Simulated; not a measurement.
**GaH₃+ (doublet): correlated methods under varied settings at angle H3–Ga1–H4 = 143.7°**

Aim: run GaH₃+ (doublet) at one geometry under a spread of methods and options, and see what each costs and gives.

Computed with an electronic-structure code, Gaussian basis. Level: the settings change from run to run.

21 further runs of the same task are left out: 7 for a known fault of the program, 10 that didn't finish, 4 set aside as unsound or not needed.

## Step 1: The geometry

The geometry derives from a PBE0/def2-TZVP stationary point (not a proven minimum). One angle is set to the value named; bond lengths are kept. No spin-orbit coupling is included. The filled d shell of Ga may be among the frozen orbitals whatever the setting's name suggests; the logs give the count.

4 atoms, charge 1, spin multiplicity 2.

Atoms are counted from 1 here; the program's logs count them from 0.

Bond lengths: Ga1–H3 1.532 Å, Ga1–H4 1.532 Å. Angles: H3–Ga1–H4 143.7°.

## Step 2: CISDT/6-31G*

in.yaml

```yaml
crystal:
  periodic: [false, false, false]
  atoms:
    - {symbol: Ga, position_ang: [0.000000, 0.015492, 0.000000]}
    - {symbol: H, position_ang: [0.000000, -2.057099, 0.000000]}
    - {symbol: H, position_ang: [0.000000, 0.492732, -1.455816]}
    - {symbol: H, position_ang: [0.000000, 0.492732, 1.455816]}
basis:
  gaussian: {orbitals: "6-31G*"}
total_charge: 1
magnetization: {spin_polarized: false, initial_magnetization: 1}
hamiltonian: {pseudopotentials: {relativity: none}}
correlation: {active_space: {ras: {orbitals: [2, 1, 24], electrons: 5, max_holes: 3, max_particles: 3}, fixed_orbitals: true}}
accuracy: high
```

The run is started by

```console
dft run in.yaml --threads 1 --pin off --events-out ev --progress --plain --max-ram 2393MiB
```

The program printed:

```text
Functional definition: HF
  name "HF"
  cite "Fock, Z. Phys. 61, 126 (1930) doi:10.1007/BF01340294"
  parent pbe
  exchange = exact_x
  correlation = 0
721 factors; integrals over basis functions are off by at most 3.1e-9 eV
mean field evaluation 1: about -52362.4820 eV, gradient 8.7e0 eV
mean field evaluation 2: about -52362.5051 eV, gradient 8.7e0 eV
mean field evaluation 4: about -52363.4465 eV, gradient 1.6e0 eV
mean field evaluation 8: about -52363.4534 eV, gradient 7.6e-2 eV
mean field -52363.45338182 eV, -1924.3214185585 hartree, gradient 2.7e-8 eV, S^2 0.750000; 0 other end points of the search recorded, 0 dependent functions left out
reference -52363.45338182 eV, -1924.3214185585 hartree; 17, 16 occupied and 24, 25 virtual orbitals, 721 factors
state -52364.99979809 eV, -1924.3782483081 hartree
Total energy: -52364.99979809 eV, -1924.3782483081 hartree
```

It took 3.7 s on 1 thread of Intel Xeon at 2.50GHz, shared host.

From the report: 24,231 determinants.

## Step 3: MP2 on ROHF/STO-3G

in.yaml

```yaml
crystal:
  periodic: [false, false, false]
  atoms:
    - {symbol: Ga, position_ang: [0.000000, 0.015492, 0.000000]}
    - {symbol: H, position_ang: [0.000000, -2.057099, 0.000000]}
    - {symbol: H, position_ang: [0.000000, 0.492732, -1.455816]}
    - {symbol: H, position_ang: [0.000000, 0.492732, 1.455816]}
basis:
  gaussian: {orbitals: STO-3G}
total_charge: 1
magnetization: {spin_polarized: false, initial_magnetization: 1}
correlation: {method: mp2, electrons: outside_noble_gas}
accuracy: high
output: {forces: true}
```

Launched as before.

The program printed:

```text
Functional definition: HF
  name "HF"
  cite "Fock, Z. Phys. 61, 126 (1930) doi:10.1007/BF01340294"
  parent pbe
  exchange = exact_x
  correlation = 0
260 factors; integrals over basis functions are off by at most 3.1e-9 eV
mean field evaluation 1: about -51763.1500 eV, gradient 1.6e1 eV
mean field evaluation 2: about -51763.1545 eV, gradient 1.6e1 eV
mean field evaluation 4: about -51766.0145 eV, gradient 7.9e0 eV
mean field evaluation 8: about -51759.7727 eV, gradient 1.8e1 eV
mean field evaluation 16: about -51766.7043 eV, gradient 4.0e-5 eV
mean field evaluation 32: about -51766.4568 eV, gradient 2.1e-8 eV
mean field evaluation 64: about -51766.4787 eV, gradient 2.0e-1 eV
mean field evaluation 96: about -51766.4998 eV, gradient 1.9e-5 eV
mean field evaluation 128: about -51766.4998 eV, gradient 8.5e-6 eV
mean field evaluation 160: about -51766.0206 eV, gradient 7.8e0 eV
mean field -51766.70432595 eV, -1902.3912952463 hartree, gradient 4.6e-8 eV, S^2 0.750000; 20 other end points of the search recorded, 0 dependent functions left out
mean field evaluation 192: about -51766.7064 eV, gradient 3.3e-1 eV
mean field evaluation 224: about -51763.1780 eV, gradient 9.4e0 eV
mean field evaluation 256: about -51766.7094 eV, gradient 4.7e-2 eV
14 core orbitals not correlated, not the lowest: weight in the atoms' cores, before any rotation towards them, 0.011 or more for the frozen orbitals, at most 0.005 for the correlated occupied ones
reference -51766.70432595 eV, -1902.3912952463 hartree; 3, 2 occupied and 4, 5 virtual orbitals, 260 factors
second order -0.63430863 eV of doubles, -0.00069323 eV of singles
the calculation of the forces begins
Total energy: -51767.33932781 eV, -1902.4146311343 hartree
Atom 0 at     0.000000     0.015492     0.000000 Å, force    -0.000000    -6.584895     0.000000 eV/Å
Atom 1 at     0.000000    -2.057099     0.000000 Å, force    -0.000000     4.685413     0.000000 eV/Å
Atom 2 at     0.000000     0.492732    -1.455816 Å, force     0.000000     0.949741    -0.191572 eV/Å
Atom 3 at     0.000000     0.492732     1.455816 Å, force     0.000000     0.949741     0.191572 eV/Å
Dipole moment:    -0.000000    -0.076114    -0.000000 e Å
```

It took 7.5 s on 1 thread of Intel Xeon at 2.50GHz, shared host.

## Step 4: CCSD(T) on UHF/aug-cc-pVDZ

Changes to in.yaml since step 3:

```diff
@@ -8,7 +8,6 @@
 basis:
-  gaussian: {orbitals: STO-3G}
+  gaussian: {orbitals: aug-cc-pVDZ}
 total_charge: 1
-magnetization: {spin_polarized: false, initial_magnetization: 1}
-correlation: {method: mp2, electrons: outside_noble_gas}
+magnetization: {spin_polarized: true, initial_magnetization: 1}
+correlation: {method: ccsd_t, electrons: valence}
 accuracy: high
-output: {forces: true}
```

The command is unchanged.

The program printed:

```text
Functional definition: HF
  name "HF"
  cite "Fock, Z. Phys. 61, 126 (1930) doi:10.1007/BF01340294"
  parent pbe
  exchange = exact_x
  correlation = 0
1247 factors; integrals over basis functions are off by at most 4.6e-9 eV
mean field evaluation 1: about -52369.4506 eV, gradient 7.6e0 eV
mean field evaluation 2: about -52369.4581 eV, gradient 7.6e0 eV
mean field evaluation 4: about -52370.4606 eV, gradient 7.8e-1 eV
mean field evaluation 8: about -52370.4772 eV, gradient 3.6e-3 eV
mean field evaluation 16: about -52370.2797 eV, gradient 2.9e0 eV
mean field evaluation 32: about -52367.4026 eV, gradient 2.8e-2 eV
mean field -52370.47720444 eV, -1924.5795392788 hartree, gradient 9.2e-9 eV, S^2 0.753521; 1 other end points of the search recorded, 0 dependent functions left out
determinant -52370.47720444 eV, -1924.5795392788 hartree, with singles and doubles -52373.05874820 eV, -1924.6744092621 hartree
determinant -52367.40262783 eV, -1924.4665506725 hartree, with singles and doubles -52370.33639580 eV, -1924.5743646567 hartree
9 core orbitals not correlated: weight in the atoms' cores, before any rotation towards them, 1.000 or more for the frozen orbitals, at most 0.000 for the correlated occupied ones
reference -52370.47720444 eV, -1924.5795392788 hartree; 8, 7 occupied and 46, 47 virtual orbitals, 1247 factors
second order -2.06097252 eV of doubles, -0.00000000 eV of singles
cycle   1  -2.57210506 eV  change   -9.7e-2 eV  update   1.3e-2
cycle   2  -2.57774083 eV  change   -5.6e-3 eV  update   4.2e-3
cycle   3  -2.57981962 eV  change   -2.1e-3 eV  update   1.5e-3
cycle   4  -2.58088365 eV  change   -1.1e-3 eV  update   6.8e-4
cycle   5  -2.58115166 eV  change   -2.7e-4 eV  update   3.3e-4
cycle   6  -2.58125458 eV  change   -1.0e-4 eV  update   1.2e-4
cycle   7  -2.58127860 eV  change   -2.4e-5 eV  update   4.6e-5
cycle   8  -2.58128014 eV  change   -1.5e-6 eV  update   1.9e-5
cycle   9  -2.58127903 eV  change    1.1e-6 eV  update   7.5e-6
cycle  10  -2.58127920 eV  change   -1.7e-7 eV  update   2.6e-6
cycle  11  -2.58127971 eV  change   -5.1e-7 eV  update   9.3e-7
cycle  12  -2.58127988 eV  change   -1.7e-7 eV  update   3.8e-7
cycle  13  -2.58127986 eV  change    2.1e-8 eV  update   1.6e-7
cycle  14  -2.58127985 eV  change    9.3e-9 eV  update   6.6e-8
cycle  15  -2.58127985 eV  change    2.0e-9 eV  update   2.9e-8
cycle  16  -2.58127985 eV  change   9.2e-10 eV  update   1.6e-8
cycle  17  -2.58127976 eV  change    9.4e-8 eV  update   5.9e-8
cycle  18  -2.58127973 eV  change    3.0e-8 eV  update   2.1e-8
cycle  19  -2.58127971 eV  change    1.8e-8 eV  update   8.8e-9
cycle  20  -2.58127970 eV  change    6.0e-9 eV  update   3.9e-9
cycle  21  -2.58127970 eV  change    1.7e-9 eV  update   1.5e-9
cycle  22  -2.58127970 eV  change   1.4e-10 eV  update  5.1e-10
perturbative correction -0.06869644 eV, -0.0025245477 hartree
Total energy: -52373.12718058 eV, -1924.6769241059 hartree
```

It took 21 s on 1 thread of Intel Xeon at 2.50GHz, shared host; peak memory 0.34 GiB.

From the report: ⟨S²⟩ of the determinant 0.754 (pure doublet: 0.75); correlation -2.6500 eV; T1 0.011; largest double amplitude 0.04.

## Step 5: CISD/cc-pVTZ-DK

Changes to in.yaml since step 4:

```diff
@@ -8,6 +8,5 @@
 basis:
-  gaussian: {orbitals: aug-cc-pVDZ}
+  gaussian: {orbitals: cc-pVTZ-DK}
 total_charge: 1
-magnetization: {spin_polarized: true, initial_magnetization: 1}
-correlation: {method: ccsd_t, electrons: valence}
-accuracy: high
+magnetization: {spin_polarized: false, initial_magnetization: 1}
+correlation: {active_space: {ras: {orbitals: [2, 1, 68], electrons: 5, max_holes: 2, max_particles: 2}, fixed_orbitals: true}}
```

The command is unchanged.

The program printed:

```text
Functional definition: HF
  name "HF"
  cite "Fock, Z. Phys. 61, 126 (1930) doi:10.1007/BF01340294"
  parent pbe
  exchange = exact_x
  correlation = 0
502 factors; integrals over basis functions are off by at most 1.4e-3 eV
mean field evaluation 1: about -52886.1748 eV, gradient 9.3e0 eV
mean field evaluation 2: about -52886.1752 eV, gradient 9.3e0 eV
mean field evaluation 4: about -52887.2461 eV, gradient 1.2e0 eV
mean field evaluation 8: about -52887.2515 eV, gradient 3.8e-4 eV
mean field -52887.25154482 eV, -1943.5706460053 hartree, gradient 2.1e-6 eV, S^2 0.750000; 0 other end points of the search recorded, 0 dependent functions left out
reference -52887.25154482 eV, -1943.5706460053 hartree; 17, 16 occupied and 68, 69 virtual orbitals, 502 factors
state -52889.38067640 eV, -1943.6488901479 hartree
Total energy: -52889.38067640 eV, -1943.6488901479 hartree
Relativity: scalar
```

Wall time 7.5 s (1 thread of Intel Xeon at 2.50GHz, shared host).

From the report: 14,376 determinants.

## Step 6: HF/def2-SVP

Changes to in.yaml since step 5:

```diff
@@ -8,5 +8,7 @@
 basis:
-  gaussian: {orbitals: cc-pVTZ-DK}
+  gaussian: {orbitals: def2-SVP}
 total_charge: 1
 magnetization: {spin_polarized: false, initial_magnetization: 1}
-correlation: {active_space: {ras: {orbitals: [2, 1, 68], electrons: 5, max_holes: 2, max_particles: 2}, fixed_orbitals: true}}
+hamiltonian: {xc: hf}
+accuracy: high
+output: {orbitals: {seedname: orbitals}}
```

Same command.

The program printed:

```text
Functional definition: HF
  name "HF"
  cite "Fock, Z. Phys. 61, 126 (1930) doi:10.1007/BF01340294"
  parent pbe
  exchange = exact_x
  correlation = 0
892 factors; integrals over basis functions are off by at most 4.5e-9 eV
mean field evaluation 1: about -52363.5213 eV, gradient 8.8e0 eV
mean field evaluation 2: about -52363.5336 eV, gradient 8.8e0 eV
mean field evaluation 4: about -52364.5316 eV, gradient 1.0e0 eV
mean field evaluation 8: about -52364.5354 eV, gradient 8.7e-2 eV
mean field evaluation 16: about -52364.5354 eV, gradient 4.3e-8 eV
mean field -52364.53542189 eV, -1924.3611827976 hartree, gradient 4.3e-8 eV, S^2 0.750000; 0 other end points of the search recorded, 0 dependent functions left out
reference -52364.53542189 eV, -1924.3611827976 hartree; 17, 16 occupied and 30, 31 virtual orbitals, 892 factors
Total energy: -52364.53542189 eV, -1924.3611827976 hartree
```

It took 1.8 s on 1 thread of Intel Xeon at 2.50GHz, shared host.

## Step 7: CCSDT on ROHF/aug-cc-pVDZ

Changes to in.yaml since step 6:

```diff
@@ -8,7 +8,7 @@
 basis:
-  gaussian: {orbitals: def2-SVP}
+  gaussian: {orbitals: aug-cc-pVDZ}
 total_charge: 1
 magnetization: {spin_polarized: false, initial_magnetization: 1}
-hamiltonian: {xc: hf}
-accuracy: high
-output: {orbitals: {seedname: orbitals}}
+hamiltonian: {pseudopotentials: {relativity: none}}
+correlation: {method: ccsdt, electrons: outside_noble_gas}
+scf: {lower_state_search: light}
```

Same command.

The program printed:

```text
Functional definition: HF
  name "HF"
  cite "Fock, Z. Phys. 61, 126 (1930) doi:10.1007/BF01340294"
  parent pbe
  exchange = exact_x
  correlation = 0
1116 factors; integrals over basis functions are off by at most 2.3e-7 eV
mean field evaluation 1: about -52369.3921 eV, gradient 8.9e0 eV
mean field evaluation 2: about -52369.3926 eV, gradient 8.9e0 eV
mean field evaluation 4: about -52370.4552 eV, gradient 8.9e-1 eV
mean field evaluation 8: about -52370.4606 eV, gradient 1.7e-4 eV
mean field evaluation 16: about -52370.4606 eV, gradient 7.6e-7 eV
mean field -52370.46061417 eV, -1924.5789295974 hartree, gradient 7.6e-7 eV, S^2 0.750000; 0 other end points of the search recorded, 0 dependent functions left out
mean field evaluation 32: about -52370.4772 eV, gradient 3.0e-3 eV
14 core orbitals not correlated: weight in the atoms' cores, before any rotation towards them, 0.998 or more for the frozen orbitals, at most 0.001 for the correlated occupied ones
reference -52370.46061417 eV, -1924.5789295974 hartree; 3, 2 occupied and 46, 47 virtual orbitals, 1116 factors
second order -1.45589588 eV of doubles, -0.00793590 eV of singles
cycle   1  -1.80064250 eV  change   -3.4e-1 eV  update   5.0e-2
cycle   2  -1.98159033 eV  change   -1.8e-1 eV  update   2.3e-2
cycle   3  -1.99663168 eV  change   -1.5e-2 eV  update   9.2e-3
cycle   4  -2.00231439 eV  change   -5.7e-3 eV  update   4.5e-3
cycle   5  -2.00258007 eV  change   -2.7e-4 eV  update   1.9e-3
cycle   6  -2.00269926 eV  change   -1.2e-4 eV  update   8.5e-4
cycle   7  -2.00308173 eV  change   -3.8e-4 eV  update   3.7e-4
cycle   8  -2.00314881 eV  change   -6.7e-5 eV  update   1.4e-4
cycle   9  -2.00310442 eV  change    4.4e-5 eV  update   4.4e-5
cycle  10  -2.00311043 eV  change   -6.0e-6 eV  update   1.8e-5
cycle  11  -2.00311292 eV  change   -2.5e-6 eV  update   8.4e-6
cycle  12  -2.00311325 eV  change   -3.3e-7 eV  update   3.6e-6
cycle  13  -2.00311153 eV  change    1.7e-6 eV  update   1.6e-6
cycle  14  -2.00311027 eV  change    1.3e-6 eV  update   6.1e-7
cycle  15  -2.00311010 eV  change    1.7e-7 eV  update   2.4e-7
Total energy: -52372.46372426 eV, -1924.6525425358 hartree
```

It took 21 s on 1 thread of Intel Xeon at 2.50GHz, shared host; peak memory 0.3 GiB.

From the report: correlation -2.0031 eV; T1 0.022; largest double amplitude 0.04.

## Step 8: All runs side by side

| level | correlated | functions | energy (eV) | time |
| --- | --- | --- | --- | --- |
| CISDT/6-31G* | outside noble gas | 41 | -52364.9998 | 3.7 s |
| MP2 on ROHF/STO-3G | outside noble gas | 21 | -51767.3393 | 7.5 s |
| CCSD(T) on UHF/aug-cc-pVDZ | valence | 63 | -52373.1272 | 21 s |
| CISD/cc-pVTZ-DK | outside noble gas | 85 | -52889.3807 | 7.5 s |
| HF/def2-SVP |  | 47 | -52364.5354 | 1.8 s |
| CCSDT on ROHF/aug-cc-pVDZ | outside noble gas | 63 | -52372.4637 | 21 s |

## Step 9: What came out

```
quantity                             value
    runs                                 6
quickest                HF/def2-SVP, 1.8 s
 slowest  CCSD(T) on UHF/aug-cc-pVDZ, 21 s
```

What this shows: Total energies in different bases, with other cores or another treatment of relativity can't be set against each other. CCSD(T) on UHF/aug-cc-pVDZ took 11 times as long as HF/def2-SVP; the jobs differ in more than the method.
